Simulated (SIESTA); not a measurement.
The system is ZrB.

```xyz
2
Lattice="0.0000 2.3250 2.3250 2.3250 0.0000 2.3250 2.3250 2.3250 0.0000" Properties=species:S:1:pos:R:3 pbc="T T T"
Zr    0.0000    0.0000    0.0000
B     2.3250    2.3250    2.3250
```

Base run:

```yaml
Program: SIESTA 5.4.2
Functional: WC
Potentials_or_basis: PseudoDojo 0.4 standard (PBEsol files)
Basis: DZP (energy shift 0.003 Ry; two zetas on semicore shells)
Grid_cutoff: 800 Ry
Energy_shift: 0.003 Ry
k_mesh: 10 × 10 × 10
Occupations: fermi-dirac, width 0.05 eV
Spin: no spin polarisation
```

Its results: band gap on the k mesh none (metal or under the smearing width); pressure 31.3 GPa.

Q: After a change of settings the same cell gave: band gap on the k mesh none (metal or under the smearing width); pressure 29.5 GPa. Which change was it?
A. functional from WC to AM05
B. functional from WC to RPBE; potentials or basis from PseudoDojo 0.4 standard (PBEsol files) to PseudoDojo 0.4 standard (PBE files)
C. functional from WC to PBEsol
D. functional from WC to BLYP; potentials or basis from PseudoDojo 0.4 standard (PBEsol files) to PseudoDojo 0.4 standard (PBE files)

A: A.

Caveats: the pressure on the cell as given is tens of GPa; the potentials were made for another functional, which shifts forces and pressure; the basis of atomic orbitals isn't converged, which shifts pressures, moduli and gaps.

Not every run made on this cell is shown here.

Timing: 9 timed runs behind this (inputs of 2 atoms) took 68 to 87 s of wall time each (median 72 s), on one thread of Arm Neoverse V1 or Arm Neoverse V2. Among them: BLYP band structure, 68 s; WC band structure, 70 s; AM05 band structure, 71 s; PBEsol band structure, 72 s; RPBE band structure, 73 s; PBE single point, 87 s. The times give a sense of scale, and aren't a controlled comparison. The hosts were shared with other jobs, which can slow a run.
